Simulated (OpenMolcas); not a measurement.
# Eu³⁺ among point charges: CASSCF levels and susceptibility, part 2 of 2

Aim: the splitting of the states of Eu³⁺ in the field of 6 point charges, its lowest levels with spin-orbit coupling and its magnetic susceptibility.

OpenMolcas 26.06; ANO-RCC-VDZP, DKH2, active space 6 electrons in 7 orbitals (4f), orbitals: highest spin of each parity. Surroundings: 6 point charges of -0.5 e arranged as a trigonal prism (D3h), 2.8 Å from the ion, with a polar angle of 57.9° against the regular 49.1°. The steps go on from the part before.

## Step 6: RASSI: spin-orbit coupling between the states

Contents of a.inp:

```
&RASSI
NrOfJobIphs=3 7 77 3
1 2 3 4 5 6 7
1 2 3 4 5 6 7 8 9 10 11 12 13 14 15 16 17 18 19 20 21 22 23 24 25 26 27
28 29 30 31 32 33 34 35 36 37 38 39 40 41 42 43 44 45 46 47 48 49 50 51
52 53 54 55 56 57 58 59 60 61 62 63 64 65 66 67 68 69 70 71 72 73 74 75
76 77
1 2 3
IphNames
JOB001
JOB002
JOB003
EJob
SpinOrbit
DIPRint=1.0
SOCoupling=1000.0
Subsets=2
Property=9
'ANGMOM' 1 'ANGMOM' 2 'ANGMOM' 3 'MLTPL  1' 1 'MLTPL  1' 2 'MLTPL  1' 3
'AMFI' 1 'AMFI' 2 'AMFI' 3
SOProperty=3
'ANGMOM' 1 'ANGMOM' 2 'ANGMOM' 3
```

What it wrote:

```text
SPIN-FREE ENERGIES:
  (Shifted by EMIN (a.u.) =     -10835.2278123241)

 SF State       Relative EMIN(au)   Rel lowest level(eV)    D:o, cm**(-1)      L_eff

     1             0.0000000000        0.0000000000              0.0000         3.0
     2             0.0000385061        0.0010478056              8.4511         3.0
     3             0.0001629201        0.0044332809             35.7568         3.0
     4             0.0001629201        0.0044332809             35.7568         3.0
     5             0.0004605662        0.0125326442            101.0826         3.0
     6             0.0004605662        0.0125326442            101.0826         3.0
     7             0.0005420168        0.0147490296            118.9589         3.0
     8             0.1107852160        3.0146193041          24314.5445         2.0
     9             0.1107852160        3.0146193041          24314.5445         2.0
    10             0.1108735003        3.0170216419          24333.9206         2.0
    11             0.1108788079        3.0171660671          24335.0855         2.0
    12             0.1108788079        3.0171660671          24335.0855         2.0
    13             0.1266768038        3.4470514369          27802.3448         8.0
    14             0.1266851918        3.4472796845          27804.1858         8.0
    15             0.1266851918        3.4472796845          27804.1858         8.0
    16             0.1266907425        3.4474307285          27805.4040         8.0
    17             0.1266907425        3.4474307285          27805.4040         8.0
    18             0.1267095041        3.4479412582          27809.5217         8.0
    19             0.1267095041        3.4479412582          27809.5217         8.0
    20             0.1267412194        3.4488042739          27816.4824         8.0
    21             0.1267536249        3.4491418462          27819.2051         8.0
    22             0.1267926425        3.4502035689          27827.7685         8.0
    23             0.1267926425        3.4502035689          27827.7685         8.0
    24             0.1268198524        3.4509439872          27833.7404         8.0
    25             0.1268198524        3.4509439872          27833.7404         8.0
    26             0.1268335896        3.4513177959          27836.7553         8.0
    27             0.1268335896        3.4513177959          27836.7553         8.0
    28             0.1268524292        3.4518304476          27840.8901         8.0
    29             0.1268525631        3.4518340921          27840.9195         8.0
    30             0.1324496281        3.6041379878          29069.3333         4.0
    31             0.1324496281        3.6041379878          29069.3333         4.0
    32             0.1324845827        3.6050891526          29077.0050         4.0
    33             0.1324914519        3.6052760707          29078.5126         4.0
    34             0.1325678082        3.6073538315          29095.2708         4.0
    35             0.1325678082        3.6073538315          29095.2708         4.0
    36             0.1326524581        3.6096572734          29113.8493         4.0
    37             0.1326524581        3.6096572734          29113.8493         4.0
    38             0.1326883872        3.6106349539          29121.7349         4.0
    39             0.1530537208        4.1648039131          33591.4090         5.0
    40             0.1530537208        4.1648039131          33591.4090         5.0
Eigenvalues of complex Hamiltonian:
   -----------------------------------
  (Shifted by EMIN (a.u.) =     -10835.2278123241)

 SO State       Relative EMIN(au)   Rel lowest level(eV)    D:o, cm**(-1)     J-value

     1            -0.0176571970        0.0000000000              0.0000         0.0
     2            -0.0161281734        0.0416068521            335.5819         1.0
     3            -0.0158753304        0.0484870596            391.0745         0.6
     4            -0.0158753305        0.0484870594            391.0745         0.6
     5            -0.0129681128        0.1275964820           1029.1350         1.8
     6            -0.0129681128        0.1275964817           1029.1350         1.8
     7            -0.0129382989        0.1284077598           1035.6784         2.0
     8            -0.0128052642        0.1320278169           1064.8762         1.0
     9            -0.0128052642        0.1320278169           1064.8762         1.0
    10            -0.0089275742        0.2375451380           1915.9307         3.0
    11            -0.0089111315        0.2379925669           1919.5395         2.9
    12            -0.0089111315        0.2379925669           1919.5395         2.9
    13            -0.0088593170        0.2394025124           1930.9115         2.4
    14            -0.0088593170        0.2394025124           1930.9115         2.4
    15            -0.0088466553        0.2397470529           1933.6904         1.3
    16            -0.0088395252        0.2399410743           1935.2553         1.3
    17            -0.0042723731        0.3642196139           2937.6293         1.6
    18            -0.0042723731        0.3642196139           2937.6293         1.6
    19            -0.0042355244        0.3652223186           2945.7167         4.0
    20            -0.0042125315        0.3658479864           2950.7630         3.9
    21            -0.0042125315        0.3658479864           2950.7630         3.9
    22            -0.0041929404        0.3663810886           2955.0628         2.9
    23            -0.0041771939        0.3668095725           2958.5187         2.9
    24            -0.0041732040        0.3669181410           2959.3944         3.5
    25            -0.0041732040        0.3669181411           2959.3944         3.5
    26             0.0007687302        0.5013950235           4044.0236         1.8
    27             0.0007687302        0.5013950235           4044.0236         1.8
    28             0.0009185531        0.5054719121           4076.9059         3.3
    29             0.0009185531        0.5054719121           4076.9059         3.3
    30             0.0009616958        0.5066458843           4086.3746         4.1
    31             0.0009741334        0.5069843275           4089.1044         4.1
    32             0.0009928346        0.5074932147           4093.2088         4.6
    33             0.0009928346        0.5074932147           4093.2088         4.6
    34             0.0010091260        0.5079365262           4096.7844         4.9
    35             0.0010091260        0.5079365264           4096.7844         4.9
    36             0.0010154716        0.5081091992           4098.1771         5.0
    37             0.0063245470        0.6525765004           5263.3844         2.0
    38             0.0063245491        0.6525765568           5263.3849         2.0
    39             0.0063971812        0.6545529779           5279.3258         3.7
    40             0.0063971812        0.6545529779           5279.3258         3.7
    41             0.0065064464        0.6575262355           5303.3067         4.6
Weights of the five most important spin-orbit-free states for each spin-orbit state.

 SO State  Total energy (au)           Spin-free states, spin, and weights
 -------------------------------------------------------------------------------------------------------
    1        -0.017657       1 3.0  0.1520    2 3.0  0.1515    3 3.0  0.1372    4 3.0  0.1372    5 3.0  0.1252
    2        -0.016128       1 3.0  0.3156    2 3.0  0.3145    3 3.0  0.1330    4 3.0  0.1330    5 3.0  0.0314
    3        -0.015875       6 3.0  0.2690    7 3.0  0.1919    3 3.0  0.1427    4 3.0  0.1427    5 3.0  0.0923
    4        -0.015875       5 3.0  0.2690    7 3.0  0.1919    4 3.0  0.1427    3 3.0  0.1427    6 3.0  0.0923
    5        -0.012968       3 3.0  0.2306    4 3.0  0.2305    1 3.0  0.1455    2 3.0  0.1448    5 3.0  0.1032
    6        -0.012968       4 3.0  0.2306    3 3.0  0.2305    1 3.0  0.1455    2 3.0  0.1448    6 3.0  0.1032
    7        -0.012938       1 3.0  0.2769    2 3.0  0.2758    7 3.0  0.1913    5 3.0  0.1133    6 3.0  0.1133
    8        -0.012805       4 3.0  0.2131    7 3.0  0.2128    5 3.0  0.1876    6 3.0  0.1875    1 3.0  0.0679
    9        -0.012805       3 3.0  0.2131    7 3.0  0.2128    6 3.0  0.1876    5 3.0  0.1875    1 3.0  0.0679
   10        -0.008928       4 3.0  0.1737    3 3.0  0.1737    5 3.0  0.1594    6 3.0  0.1594    1 3.0  0.1582
   11        -0.008911       7 3.0  0.1643    3 3.0  0.1618    4 3.0  0.1617    1 3.0  0.1612    2 3.0  0.1601
   12        -0.008911       7 3.0  0.1643    4 3.0  0.1618    3 3.0  0.1617    1 3.0  0.1612    2 3.0  0.1601
```

These steps: 66 s of run time, 1 thread, shared host.

Spin-free states, with their symmetry labels:

| state | degeneracy | E (cm-1) | free-ion L (%) |
| --- | --- | --- | --- |
| 7A1 | 1 | 0 | F (100) |
| 7A2 | 1 | 8 | F (100) |
| 7E | 2 | 36 | F (100) |
| 7E | 2 | 101 | F (100) |
| 7A2 | 1 | 119 | F (100) |
| 5E | 2 | 24315 | D (100) |
| 5A1 | 1 | 24334 | D (100) |
| 5E | 2 | 24335 | D (100) |
| 5A1 | 1 | 27802 | L (100) |
| 5E | 2 | 27804 | L (100) |
| 5E | 2 | 27805 | L (100) |
| 5E | 2 | 27810 | L (100) |
| 5A1 | 1 | 27816 | L (100) |
| 5A2 | 1 | 27819 | L (100) |
| 5E | 2 | 27828 | L (100) |
| 5E | 2 | 27834 | L (100) |
| 5E | 2 | 27837 | L (100) |
| quintet | 2 | 27841 | L (100) |
| 5E | 2 | 29069 | G (100) |
| 5A1 | 1 | 29077 | G (100) |
| 5A2 | 1 | 29079 | G (100) |
| 5E | 2 | 29095 | G (100) |
| 5E | 2 | 29114 | G (100) |
| 5A1 | 1 | 29122 | G (100) |

With spin-orbit coupling:

| E (cm-1) | Degeneracy | Label | 2S+1 | J | abs mJ (%) | g |
| --- | --- | --- | --- | --- | --- | --- |
| 0.0 | 1 | A1 | 7 | 0.01 | 0 (100) |  |
| 335.6 | 1 | A2 | 7 | 1.00 | 0 (100) |  |
| 391.1 | 2 | E | 7 | 1.00 | 1 (100) | 0.00 0.00 2.82 |
| 1029 | 2 | E | 7 | 2.00 | 1 (100) | 0.00 0.00 3.12 |
| 1036 | 1 | A1 | 7 | 2.00 | 0 (100) |  |
| 1065 | 2 | E | 7 | 2.00 | 2 (100) | 0.00 0.00 5.80 |
| 1916 | 1 | A2 | 7 | 3.00 | 0 (100) |  |
| 1920 | 2 | E | 7 | 3.00 | 1 (100) | 0.00 0.00 3.00 |
| 1931 | 2 | E | 7 | 3.00 | 2 (100) | 0.00 0.00 6.06 |
| 1934 | 1 | A2 | 7 | 3.00 | 3 (100) |  |
| 1935 | 1 | A1 | 7 | 3.00 | 3 (100) |  |
| 2938 | 2 | E | 7 | 4.00 | 4 (100) | 0.00 0.00 11.83 |
| 2946 | 1 | A1 | 7 | 4.00 | 0 (100) |  |
| 2951 | 2 | E | 7 | 4.00 | 1 (100) | 0.00 0.00 2.98 |
| 2955 | 1 | A2 | 7 | 4.00 | 3 (100) |  |
| 2959 | 1 | A1 | 7 | 4.00 | 3 (100) |  |
| 2959 | 2 | E | 7 | 4.00 | 2 (100) | 0.00 0.00 5.94 |
| 4044 | 2 | E | 7 | 5.00 | 5 (100) | 0.00 0.00 14.95 |
| 4077 | 2 | E | 7 | 5.00 | 4 (99) | 0.00 0.00 11.91 |
| 4086 | 1 | A2 | 7 | 5.00 | 3 (100) |  |
| 4089 | 1 | A1 | 7 | 5.00 | 3 (100) |  |
| 4093 | 2 | E | 7 | 5.00 | 2 (99) | 0.00 0.00 5.93 |
| 4097 | 2 | E | 7 | 5.00 | 1 (100) | 0.00 0.00 3.02 |
| 4098 | 1 | A2 | 7 | 5.00 | 0 (100) |  |

The table of states holds 24 of 52 computed; the rest, higher up, is left out. Labels of spin-orbit levels are those of the rotation subgroup (D3 for D3h). Principal g values are given for doublets only; a zero marks a field direction without first-order Zeeman splitting.

Powder χT (cm³ K/mol): 0.01 at 2 K, 0.03 at 5 K, 0.06 at 10 K, 0.11 at 20 K, 0.28 at 50 K, 0.55 at 100 K, 0.81 at 150 K, 1.01 at 200 K, 1.17 at 250 K, 1.30 at 300 K.

Orbitals of the lowest block (energies include the constant potential of the surroundings):

| shell | space | energy (hartree) | mean occupation | ⟨r²⟩ (bohr²) |
| --- | --- | --- | --- | --- |
| 1s | inactive | -1790.2833 | 2.000 | 0.000645 |
| 2s | inactive | -298.9974 | 2.000 | 0.0106 |
| 2p | inactive | -266.8205 | 6.000 | 0.00853 |
| 3s | inactive | -68.1507 | 2.000 | 0.0706 |
| 3p | inactive | -57.8629 | 6.000 | 0.0707 |
| 3d | inactive | -43.8306 | 10.000 | 0.0598 |
| 4s | inactive | -14.8645 | 2.000 | 0.361 |
| 4p | inactive | -11.3630 | 6.000 | 0.406 |
| 4d | inactive | -6.3023 | 10.000 | 0.496 |
| 4f | RAS2 |  | 6.000 | 0.913 |
| 5s | inactive | -2.5050 | 2.000 | 2.15 |
| 5p | inactive | -1.5347 | 6.000 | 2.80 |

## Step 7: What came out

The summary covers parts 1 to 2.

```
                                            quantity                            value
                                              method                           CASSCF
                              spin-free ground state  7A1, 1-fold in its orbital part
first state of the same spin within the active space                 7A2 at 8.45 cm⁻¹
                                        lowest level                        1-fold A1
                                          next level                       335.6 cm⁻¹
                                         χT at 300 K                   1.30 cm³ K/mol
                           effective moment at 300 K                          3.23 μB
```

The spin-free ground state (7A1) comes to 100 % from free-ion F terms and keeps the highest spin of the shell. The quintets, triplets rest on orbitals optimised for another spin in at least one step, which raises them against the optimised states. Not all states of the active space went into the spin-orbit step. High states of lower spin are left out of the spin-orbit mixing, and CASSCF puts spin-flip levels too high. Point charges carry no covalency, so the field is a model and not that of real ligands.

The OpenMolcas run behind this needed 66 s of wall time on one thread (processor not recorded).
